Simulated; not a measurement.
# C2H12Ga2OSiSn: a spread of methods and bases

How do the results and run time of C2H12Ga2OSiSn respond when the settings are drawn wide?

Computed with an electronic-structure code, Gaussian basis. Level: the settings change from run to run.

### 1 The molecule

The geometry comes from an earlier relaxation with PBE0-D4 in a triple-zeta def2 set; it is a stationary point, not always the lowest conformer. Sn takes a core potential in def2 sets; no spin-orbit term is included.

19 atoms, charge 0, spin multiplicity 1.

Atoms are counted from 1 here; the program's logs count them from 0.

Bond lengths: C1–O2 1.413 Å, C1–H8 1.097 Å, C1–H9 1.089 Å, C1–H10 1.094 Å, O2–C3 1.430 Å, C3–Sn4 2.203 Å, C3–H11 1.090 Å, C3–H12 1.094 Å, Sn4–Si5 2.568 Å, Sn4–H13 1.712 Å, Sn4–H14 1.715 Å, Si5–Ga6 2.435 Å, Si5–H15 1.491 Å, Si5–H16 1.497 Å, Ga6–Ga7 2.474 Å, Ga6–H17 1.581 Å, Ga7–H18 1.579 Å, Ga7–H19 1.581 Å. Angles: O2–C1–H8 110.9°, O2–C1–H9 107.3°, O2–C1–H10 109.8°, H8–C1–H9 109.6°, H8–C1–H10 109.4°, H9–C1–H10 109.8°, C1–O2–C3 114.2°, O2–C3–Sn4 115.3°, O2–C3–H11 105.7°, O2–C3–H12 108.3°, Sn4–C3–H11 108.7°, Sn4–C3–H12 110.3°, H11–C3–H12 108.2°, C3–Sn4–Si5 107.8°, C3–Sn4–H13 103.9°, C3–Sn4–H14 107.1°, Si5–Sn4–H13 114.3°, Si5–Sn4–H14 115.6° and more.

### 2 r2SCAN/def2-SVPD

This run has D3(BJ) dispersion.

File in.yaml:

```yaml
crystal:
  periodic: [false, false, false]
  atoms:
    - {symbol: C, position_ang: [-1.650220, -1.020673, 0.513536]}
    - {symbol: O, position_ang: [-0.402220, -0.750234, 1.119245]}
    - {symbol: C, position_ang: [0.699375, -1.441659, 0.524006]}
    - {symbol: Sn, position_ang: [1.140160, -0.892746, -1.563976]}
    - {symbol: Si, position_ang: [0.215239, 1.468020, -1.968818]}
    - {symbol: Ga, position_ang: [0.416074, 2.573564, 0.191228]}
    - {symbol: Ga, position_ang: [-0.080373, 1.108857, 2.121767]}
    - {symbol: H, position_ang: [-1.670129, -0.656181, -0.520457]}
    - {symbol: H, position_ang: [-2.411512, -0.505868, 1.096964]}
    - {symbol: H, position_ang: [-1.840687, -2.097626, 0.522528]}
    - {symbol: H, position_ang: [1.566192, -1.201159, 1.139276]}
    - {symbol: H, position_ang: [0.513279, -2.517350, 0.602359]}
    - {symbol: H, position_ang: [2.845434, -1.008198, -1.667068]}
    - {symbol: H, position_ang: [0.484035, -2.125163, -2.559260]}
    - {symbol: H, position_ang: [0.828474, 2.020446, -3.211061]}
    - {symbol: H, position_ang: [-1.228579, 1.213150, -2.272705]}
    - {symbol: H, position_ang: [0.927877, 4.068829, 0.164558]}
    - {symbol: H, position_ang: [-1.506247, 1.161631, 2.798513]}
    - {symbol: H, position_ang: [1.153828, 0.602371, 2.969375]}
basis:
  gaussian: {orbitals: def2-SVPD}
hamiltonian: {xc: {name: r2SCAN}, dispersion: d3bj}
```

On the command line:

```
> dft run in.yaml --threads 4 --pin off --events-out ev --progress --plain --max-ram 66560MiB --backend cuda --devices 0, --max-vram 37GiB
```

Standard output:

```text
Warning: the engine holds no damping parameters fitted to this dispersion correction and functional, so the run takes those fitted to r2scan beside the three-body term, which d3bj leaves out (hamiltonian.dispersion, under Limitations)
Functional definition: r2SCAN
  name "r2SCAN"
  cite "Furness, Kaplan, Ning, Perdew & Sun, J. Phys. Chem. Lett. 11, 8208 (2020) doi:10.1021/acs.jpclett.0c02405"
  cite "Furness, Kaplan, Ning, Perdew & Sun, J. Phys. Chem. Lett. 11, 9248 (2020) doi:10.1021/acs.jpclett.0c03077"
  parent r2scan
  parameter k0 = 0.174
  parameter k1 = 0.065
  parameter a1 = 4.9479
  exchange = r2scan_x(k0 = k0, k1 = k1, a1 = a1)
  correlation = r2scan_c
2702 factors; their error is unknown
mean field evaluation 1: about -122753.9141 eV, gradient 5.8e1 eV
mean field evaluation 2: about -122738.8738 eV, gradient 1.0e2 eV
mean field evaluation 4: about -122760.8903 eV, gradient 6.9e0 eV
mean field evaluation 8: about -122760.9696 eV, gradient 1.8e-1 eV
mean field evaluation 16: about -122760.8815 eV, gradient 5.8e-4 eV
mean field -122760.88148233 eV, -4511.3791841616 hartree, gradient 6.6e-5 eV, S^2 0.000000; 0 other end points of the search recorded, 0 dependent functions left out
reference -122760.88150632 eV, -4511.3791850432 hartree; 65, 65 occupied and 226, 226 virtual orbitals, 2702 factors
Total energy: -122761.06754047 eV, -4511.3860216720 hartree
```

Wall time 4.2 s (1 × H100 (card shared with other runs) with 4 threads of AMD EPYC 7R13, shared host).

### 3 PBE0/def2-SVPD

This run has atoms shaken by 0.03 Å, the search for lower states set to light.

File in.yaml:

```yaml
crystal:
  periodic: [false, false, false]
  atoms:
    - {symbol: C, position_ang: [-1.682569, -1.020988, 0.497696]}
    - {symbol: O, position_ang: [-0.441989, -0.740573, 1.206798]}
    - {symbol: C, position_ang: [0.710784, -1.407183, 0.541514]}
    - {symbol: Sn, position_ang: [1.092913, -0.901242, -1.543823]}
    - {symbol: Si, position_ang: [0.255973, 1.460072, -1.974831]}
    - {symbol: Ga, position_ang: [0.412978, 2.582174, 0.219514]}
    - {symbol: Ga, position_ang: [-0.030762, 1.133290, 2.094101]}
    - {symbol: H, position_ang: [-1.665049, -0.642685, -0.509932]}
    - {symbol: H, position_ang: [-2.379304, -0.493369, 1.031879]}
    - {symbol: H, position_ang: [-1.841683, -2.124675, 0.499364]}
    - {symbol: H, position_ang: [1.566012, -1.188730, 1.106125]}
    - {symbol: H, position_ang: [0.471209, -2.532779, 0.634423]}
    - {symbol: H, position_ang: [2.801860, -1.039508, -1.669588]}
    - {symbol: H, position_ang: [0.463158, -2.114041, -2.626429]}
    - {symbol: H, position_ang: [0.815409, 2.002279, -3.218239]}
    - {symbol: H, position_ang: [-1.253364, 1.188422, -2.212117]}
    - {symbol: H, position_ang: [0.924394, 4.072732, 0.121149]}
    - {symbol: H, position_ang: [-1.535922, 1.234862, 2.817402]}
    - {symbol: H, position_ang: [1.199491, 0.598019, 2.950068]}
basis:
  gaussian: {orbitals: def2-SVPD}
hamiltonian: {xc: {name: PBE0}}
scf: {lower_state_search: light}
output: {forces: true}
```

The command is unchanged.

Standard output:

```text
Functional definition: PBE0
  name "PBE0"
  cite "Adamo & Barone, J. Chem. Phys. 110, 6158 (1999) doi:10.1063/1.478522"
  cite "Perdew, Burke & Ernzerhof, Phys. Rev. Lett. 77, 3865 (1996) doi:10.1103/PhysRevLett.77.3865"
  parent pbe
  parameter a = 0.25
  parameter kappa = 0.804
  parameter beta = 0.06672455060314922
  exchange = (1 - a)*pbe_x(kappa = kappa, mu = beta*pi^2/3) + a*exact_x
  correlation = pbe_c(beta = beta)
2953 factors; integrals over basis functions are off by at most 1.4e-3 eV
mean field evaluation 1: about -122735.2740 eV, gradient 4.7e1 eV
mean field evaluation 2: about -122732.4311 eV, gradient 6.1e1 eV
mean field evaluation 4: about -122739.8439 eV, gradient 3.6e0 eV
mean field evaluation 8: about -122739.8937 eV, gradient 2.5e-1 eV
mean field evaluation 16: about -122739.8938 eV, gradient 7.5e-5 eV
mean field -122739.89382303 eV, -4510.6079019082 hartree, gradient 7.5e-5 eV, S^2 0.000000; 0 other end points of the search recorded, 0 dependent functions left out
the calculation of the forces begins
reference -122739.89388185 eV, -4510.6079040697 hartree; 65, 65 occupied and 226, 226 virtual orbitals, 2953 factors
Total energy: -122739.89388185 eV, -4510.6079040697 hartree
Atom 0 at    -1.682569    -1.020988     0.497696 Å, force     2.722761    -1.592844     0.232940 eV/Å
Atom 1 at    -0.441989    -0.740573     1.206798 Å, force     0.637308    -0.828859    -1.809166 eV/Å
Atom 2 at     0.710784    -1.407183     0.541514 Å, force    -3.103231    -1.748000    -0.049864 eV/Å
Atom 3 at     1.092913    -0.901242    -1.543823 Å, force     0.225988    -0.185746    -0.646317 eV/Å
Atom 4 at     0.255973     1.460072    -1.974831 Å, force    -1.106515    -0.041279     0.643869 eV/Å
Atom 5 at     0.412978     2.582174     0.219514 Å, force     0.251561     0.204594    -0.659056 eV/Å
Atom 6 at    -0.030762     1.133290     2.094101 Å, force    -1.038484    -0.230207     0.960688 eV/Å
Atom 7 at    -1.665049    -0.642685    -0.509932 Å, force     0.248548     0.240889    -0.842233 eV/Å
Atom 8 at    -2.379304    -0.493369     1.031879 Å, force    -2.368746     1.174970     1.530037 eV/Å
Atom 9 at    -1.841683    -2.124675     0.499364 Å, force    -0.085439     0.591789     0.052025 eV/Å
Atom 10 at     1.566012    -1.188730     1.106125 Å, force     1.427679     0.423092     1.182632 eV/Å
Atom 11 at     0.471209    -2.532779     0.634423 Å, force     0.551619     1.415139    -0.125188 eV/Å
Atom 12 at     2.801860    -1.039508    -1.669588 Å, force     0.028845    -0.017276     0.055156 eV/Å
Atom 13 at     0.463158    -2.114041    -2.626429 Å, force     0.014210     0.151110     0.316305 eV/Å
Atom 14 at     0.815409     2.002279    -3.218239 Å, force     0.207267     0.182884    -0.475239 eV/Å
Atom 15 at    -1.253364     1.188422    -2.212117 Å, force     0.649262     0.171458     0.006837 eV/Å
Atom 16 at     0.924394     4.072732     0.121149 Å, force    -0.046528     0.028442     0.074289 eV/Å
Atom 17 at    -1.535922     1.234862     2.817402 Å, force     0.913129    -0.026789    -0.383253 eV/Å
Atom 18 at     1.199491     0.598019     2.950068 Å, force    -0.129236     0.086635    -0.064460 eV/Å
Dipole moment:    -0.173078    -0.462378    -0.241443 e Å
```

Run time: 6 s. Hardware: 1 × H100 (card shared with other runs) with 4 threads of AMD EPYC 7R13, shared host.

Largest force 3.562 eV/Å, dipole 2.64 D.

### 4 HSE06/x2c-TZVPPall

This run has high accuracy.

File in.yaml:

```yaml
crystal:
  periodic: [false, false, false]
  atoms:
    - {symbol: C, position_ang: [-1.650220, -1.020673, 0.513536]}
    - {symbol: O, position_ang: [-0.402220, -0.750234, 1.119245]}
    - {symbol: C, position_ang: [0.699375, -1.441659, 0.524006]}
    - {symbol: Sn, position_ang: [1.140160, -0.892746, -1.563976]}
    - {symbol: Si, position_ang: [0.215239, 1.468020, -1.968818]}
    - {symbol: Ga, position_ang: [0.416074, 2.573564, 0.191228]}
    - {symbol: Ga, position_ang: [-0.080373, 1.108857, 2.121767]}
    - {symbol: H, position_ang: [-1.670129, -0.656181, -0.520457]}
    - {symbol: H, position_ang: [-2.411512, -0.505868, 1.096964]}
    - {symbol: H, position_ang: [-1.840687, -2.097626, 0.522528]}
    - {symbol: H, position_ang: [1.566192, -1.201159, 1.139276]}
    - {symbol: H, position_ang: [0.513279, -2.517350, 0.602359]}
    - {symbol: H, position_ang: [2.845434, -1.008198, -1.667068]}
    - {symbol: H, position_ang: [0.484035, -2.125163, -2.559260]}
    - {symbol: H, position_ang: [0.828474, 2.020446, -3.211061]}
    - {symbol: H, position_ang: [-1.228579, 1.213150, -2.272705]}
    - {symbol: H, position_ang: [0.927877, 4.068829, 0.164558]}
    - {symbol: H, position_ang: [-1.506247, 1.161631, 2.798513]}
    - {symbol: H, position_ang: [1.153828, 0.602371, 2.969375]}
basis:
  gaussian: {orbitals: x2c-TZVPPall}
hamiltonian: {xc: {name: HSE06}}
accuracy: high
output: {forces: true}
```

Launched as before.

Standard output:

```text
Functional definition: HSE06
  name "HSE06"
  cite "Heyd, Scuseria & Ernzerhof, J. Chem. Phys. 118, 8207 (2003) doi:10.1063/1.1564060"
  cite "Krukau, Vydrov, Izmaylov & Scuseria, J. Chem. Phys. 125, 224106 (2006) doi:10.1063/1.2404663"
  cite "Heyd & Scuseria, J. Chem. Phys. 120, 7274 (2004) doi:10.1063/1.1668634"
  cite "Ernzerhof & Perdew, J. Chem. Phys. 109, 3313 (1998) doi:10.1063/1.476928"
  cite "Perdew, Burke & Ernzerhof, Phys. Rev. Lett. 77, 3865 (1996) doi:10.1103/PhysRevLett.77.3865"
  parent pbe
  parameter a = 0.25
  parameter omega = 0.11/bohr
  # The whole range is PBE's own exchange, as in plane waves. The composition of these papers is wPBEh.
  exchange = pbe_x - a*pbe_x_sr(omega) + a*exact_x_sr(omega)
  correlation = pbe_c
8264 factors; integrals over basis functions are off by at most 2.0e-7 eV
180 factors; integrals over basis functions are off by at most 1.2e-9 eV
mean field evaluation 1: about -286042.0782 eV, gradient 5.9e1 eV
mean field evaluation 2: about -286034.6807 eV, gradient 8.5e1 eV
mean field evaluation 4: about -286048.9658 eV, gradient 5.7e0 eV
mean field evaluation 8: about -286049.1797 eV, gradient 4.1e-1 eV
mean field evaluation 16: about -286049.1804 eV, gradient 2.8e-4 eV
mean field -286049.18044118 eV, -10512.1134901152 hartree, gradient 4.0e-8 eV, S^2 0.000000; 0 other end points of the search recorded, 0 dependent functions left out
the calculation of the forces begins
reference -286049.18044680 eV, -10512.1134903214 hartree; 79, 79 occupied and 380, 380 virtual orbitals, 8264 factors
Total energy: -286049.18044680 eV, -10512.1134903214 hartree
Relativity: scalar
Atom 0 at    -1.650220    -1.020673     0.513536 Å, force    -0.030684    -0.021122    -0.007018 eV/Å
Atom 1 at    -0.402220    -0.750234     1.119245 Å, force    -0.004162    -0.035821     0.005127 eV/Å
Atom 2 at     0.699375    -1.441659     0.524006 Å, force    -0.001683    -0.033475     0.050229 eV/Å
Atom 3 at     1.140160    -0.892746    -1.563976 Å, force     0.020135    -0.013151    -0.032407 eV/Å
Atom 4 at     0.215239     1.468020    -1.968818 Å, force    -0.000923     0.061907     0.010556 eV/Å
Atom 5 at     0.416074     2.573564     0.191228 Å, force     0.009234     0.044281     0.055258 eV/Å
Atom 6 at    -0.080373     1.108857     2.121767 Å, force     0.013849     0.092420     0.089620 eV/Å
Atom 7 at    -1.670129    -0.656181    -0.520457 Å, force    -0.003494    -0.014481     0.022830 eV/Å
Atom 8 at    -2.411512    -0.505868     1.096964 Å, force     0.013070    -0.012576    -0.008443 eV/Å
Atom 9 at    -1.840687    -2.097626     0.522528 Å, force    -0.000659     0.018634     0.003377 eV/Å
Atom 10 at     1.566192    -1.201159     1.139276 Å, force    -0.019296    -0.009977    -0.010368 eV/Å
Atom 11 at     0.513279    -2.517350     0.602359 Å, force     0.003753     0.020441    -0.002935 eV/Å
Atom 12 at     2.845434    -1.008198    -1.667068 Å, force     0.033282    -0.003919    -0.004503 eV/Å
Atom 13 at     0.484035    -2.125163    -2.559260 Å, force    -0.010077    -0.023270    -0.023732 eV/Å
Atom 14 at     0.828474     2.020446    -3.211061 Å, force    -0.007166     0.002400    -0.001130 eV/Å
Atom 15 at    -1.228579     1.213150    -2.272705 Å, force     0.007512     0.010909    -0.002995 eV/Å
Atom 16 at     0.927877     4.068829     0.164558 Å, force    -0.040635    -0.118654     0.004709 eV/Å
Atom 17 at    -1.506247     1.161631     2.798513 Å, force     0.131519    -0.008168    -0.067954 eV/Å
Atom 18 at     1.153828     0.602371     2.969375 Å, force    -0.113576     0.043621    -0.080223 eV/Å
Dipole moment:    -0.212951    -0.453600    -0.163163 e Å
```

Run time: 25 s. Hardware: 1 × H100 (card shared with other runs) with 4 threads of AMD EPYC 7R13, shared host; peak host memory 2.2 GiB.

Largest force 0.148 eV/Å, dipole 2.53 D.

### 5 B3LYP5/def2-TZVP

This run has density fitting with def2-universal-jkfit.

in.yaml, as its differences from that of step 4:

```diff
@@ -23,5 +23,3 @@
 basis:
-  gaussian: {orbitals: x2c-TZVPPall}
-hamiltonian: {xc: {name: HSE06}}
-accuracy: high
-output: {forces: true}
+  gaussian: {orbitals: def2-TZVP, fitting: {mean_field: def2-universal-jkfit}}
+hamiltonian: {xc: {name: B3LYP5}}
```

Launched as before.

Standard output:

```text
Functional definition: B3LYP5
  name "B3LYP5"
  cite "Stephens, Devlin, Chabalowski & Frisch, J. Phys. Chem. 98, 11623 (1994) doi:10.1021/j100096a001"
  cite "Becke, Phys. Rev. A 38, 3098 (1988) doi:10.1103/PhysRevA.38.3098"
  cite "Lee, Yang & Parr, Phys. Rev. B 37, 785 (1988) doi:10.1103/PhysRevB.37.785"
  cite "Vosko, Wilk & Nusair, Can. J. Phys. 58, 1200 (1980) doi:10.1139/p80-159"
  parameter a0 = 0.2
  parameter ax = 0.72
  parameter ac = 0.81
  exchange = (1 - a0 - ax)*slater_x + ax*b88_x + a0*exact_x
  correlation = (1 - ac)*vwn5_c + ac*lyp_c
1321 factors; integrals over basis functions are off by at most 8.7e-1 eV
mean field evaluation 1: about -122766.8216 eV, gradient 6.5e1 eV
mean field evaluation 2: about -122757.7818 eV, gradient 9.4e1 eV
mean field evaluation 4: about -122774.8477 eV, gradient 6.3e0 eV
mean field evaluation 8: about -122774.9031 eV, gradient 5.0e-1 eV
mean field evaluation 16: about -122774.9037 eV, gradient 7.9e-5 eV
mean field -122774.90366688 eV, -4511.8944899393 hartree, gradient 7.9e-5 eV, S^2 0.000000; 0 other end points of the search recorded, 0 dependent functions left out
reference -122774.90407555 eV, -4511.8945049577 hartree; 65, 65 occupied and 283, 283 virtual orbitals, 1321 factors
Total energy: -122774.90407555 eV, -4511.8945049577 hartree
```

It took 3.8 s on 1 × H100 (card shared with other runs) with 4 threads of AMD EPYC 7R13, shared host.

### 6 PBE0/STO-3G

Options: atoms shaken by 0.03 Å, a point charge of 2.00 e beside it.

File in.yaml:

```yaml
crystal:
  periodic: [false, false, false]
  atoms:
    - {symbol: C, position_ang: [-1.651191, -1.034834, 0.466626]}
    - {symbol: O, position_ang: [-0.405238, -0.777346, 1.150321]}
    - {symbol: C, position_ang: [0.678122, -1.414404, 0.551608]}
    - {symbol: Sn, position_ang: [1.161105, -0.900498, -1.534449]}
    - {symbol: Si, position_ang: [0.217100, 1.482370, -1.922269]}
    - {symbol: Ga, position_ang: [0.429634, 2.579126, 0.233097]}
    - {symbol: Ga, position_ang: [-0.051529, 1.138182, 2.156392]}
    - {symbol: H, position_ang: [-1.640669, -0.657564, -0.510611]}
    - {symbol: H, position_ang: [-2.392794, -0.513101, 1.083045]}
    - {symbol: H, position_ang: [-1.863881, -2.070877, 0.561474]}
    - {symbol: H, position_ang: [1.555815, -1.202376, 1.113170]}
    - {symbol: H, position_ang: [0.534475, -2.591264, 0.579162]}
    - {symbol: H, position_ang: [2.857857, -0.963844, -1.665518]}
    - {symbol: H, position_ang: [0.448759, -2.116867, -2.554890]}
    - {symbol: H, position_ang: [0.772925, 2.063452, -3.276609]}
    - {symbol: H, position_ang: [-1.206017, 1.198781, -2.303481]}
    - {symbol: H, position_ang: [0.920911, 4.110450, 0.138333]}
    - {symbol: H, position_ang: [-1.505168, 1.222055, 2.796106]}
    - {symbol: H, position_ang: [1.207228, 0.638933, 2.983146]}
basis:
  gaussian: {orbitals: STO-3G, point_charges: [{charge: 2.00, position_ang: [6.257, 0.006, -0.427]}]}
hamiltonian: {xc: {name: PBE0}}
output: {forces: true}
```

On the command line:

```
> dft run in.yaml --threads 4 --pin off --events-out ev --progress --plain --max-ram 66560MiB --backend cpu
```

Standard output:

```text
Functional definition: PBE0
  name "PBE0"
  cite "Adamo & Barone, J. Chem. Phys. 110, 6158 (1999) doi:10.1063/1.478522"
  cite "Perdew, Burke & Ernzerhof, Phys. Rev. Lett. 77, 3865 (1996) doi:10.1103/PhysRevLett.77.3865"
  parent pbe
  parameter a = 0.25
  parameter kappa = 0.804
  parameter beta = 0.06672455060314922
  exchange = (1 - a)*pbe_x(kappa = kappa, mu = beta*pi^2/3) + a*exact_x
  correlation = pbe_c(beta = beta)
1206 factors; integrals over basis functions are off by at most 1.5e-4 eV
mean field evaluation 1: about -275509.4100 eV, gradient 6.8e2 eV
mean field evaluation 2: about -275346.1591 eV, gradient 3.3e2 eV
mean field evaluation 4: about -275565.6705 eV, gradient 3.4e2 eV
mean field evaluation 8: about -277785.9559 eV, gradient 1.7e2 eV
mean field evaluation 16: about -277872.7741 eV, gradient 1.7e1 eV
mean field evaluation 32: about -277873.5622 eV, gradient 5.7e-5 eV
mean field evaluation 64: about -277873.5005 eV, gradient 3.7e0 eV
mean field -277873.56219279 eV, -10211.6650611198 hartree, gradient 1.9e-7 eV, S^2 0.000000; 6 other end points of the search recorded, 0 dependent functions left out
the calculation of the forces begins
reference -277873.56221796 eV, -10211.6650620446 hartree; 79, 79 occupied and 20, 20 virtual orbitals, 1206 factors
Total energy: -277873.56221796 eV, -10211.6650620446 hartree
Atom 0 at    -1.651191    -1.034834     0.466626 Å, force    -0.321811     0.925818     3.200927 eV/Å
Atom 1 at    -0.405238    -0.777346     1.150321 Å, force    -0.933822     2.423585     2.493784 eV/Å
Atom 2 at     0.678122    -1.414404     0.551608 Å, force     1.387186    -4.317958    -3.525689 eV/Å
Atom 3 at     1.161105    -0.900498    -1.534449 Å, force    -0.524213    -0.045764    -1.174900 eV/Å
Atom 4 at     0.217100     1.482370    -1.922269 Å, force    -0.164103     0.350434    -1.151305 eV/Å
Atom 5 at     0.429634     2.579126     0.233097 Å, force     0.061488    -0.701307     2.490842 eV/Å
Atom 6 at    -0.051529     1.138182     2.156392 Å, force     0.569671     2.137789    -2.569444 eV/Å
Atom 7 at    -1.640669    -0.657564    -0.510611 Å, force    -0.065429     0.690265    -2.637734 eV/Å
Atom 8 at    -2.392794    -0.513101     1.083045 Å, force    -0.403126     0.297468    -0.191448 eV/Å
Atom 9 at    -1.863881    -2.070877     0.561474 Å, force    -0.350435    -2.014138    -0.488038 eV/Å
Atom 10 at     1.555815    -1.202376     1.113170 Å, force     1.103972     0.340665     1.411749 eV/Å
Atom 11 at     0.534475    -2.591264     0.579162 Å, force     0.124326     2.507126     0.260747 eV/Å
Atom 12 at     2.857857    -0.963844    -1.665518 Å, force    -0.856982    -0.026624     0.318148 eV/Å
Atom 13 at     0.448759    -2.116867    -2.554890 Å, force     0.831311     1.033007     0.946926 eV/Å
Atom 14 at     0.772925     2.063452    -3.276609 Å, force    -0.522064    -0.753952     2.383440 eV/Å
Atom 15 at    -1.206017     1.198781    -2.303481 Å, force     1.049881     0.242379     0.522366 eV/Å
Atom 16 at     0.920911     4.110450     0.138333 Å, force    -1.002184    -3.207044     0.078231 eV/Å
Atom 17 at    -1.505168     1.222055     2.796106 Å, force     2.881049    -0.570526    -0.944414 eV/Å
Atom 18 at     1.207228     0.638933     2.983146 Å, force    -2.726787     0.656519    -1.382233 eV/Å
Dipole moment:    -0.707554    -0.807216    -0.145250 e Å
```

It took 28 s on 4 threads of AMD EPYC 7R13, shared host.

Largest force 5.745 eV/Å, dipole 5.20 D.

(Part 1 of 2 ends here.)
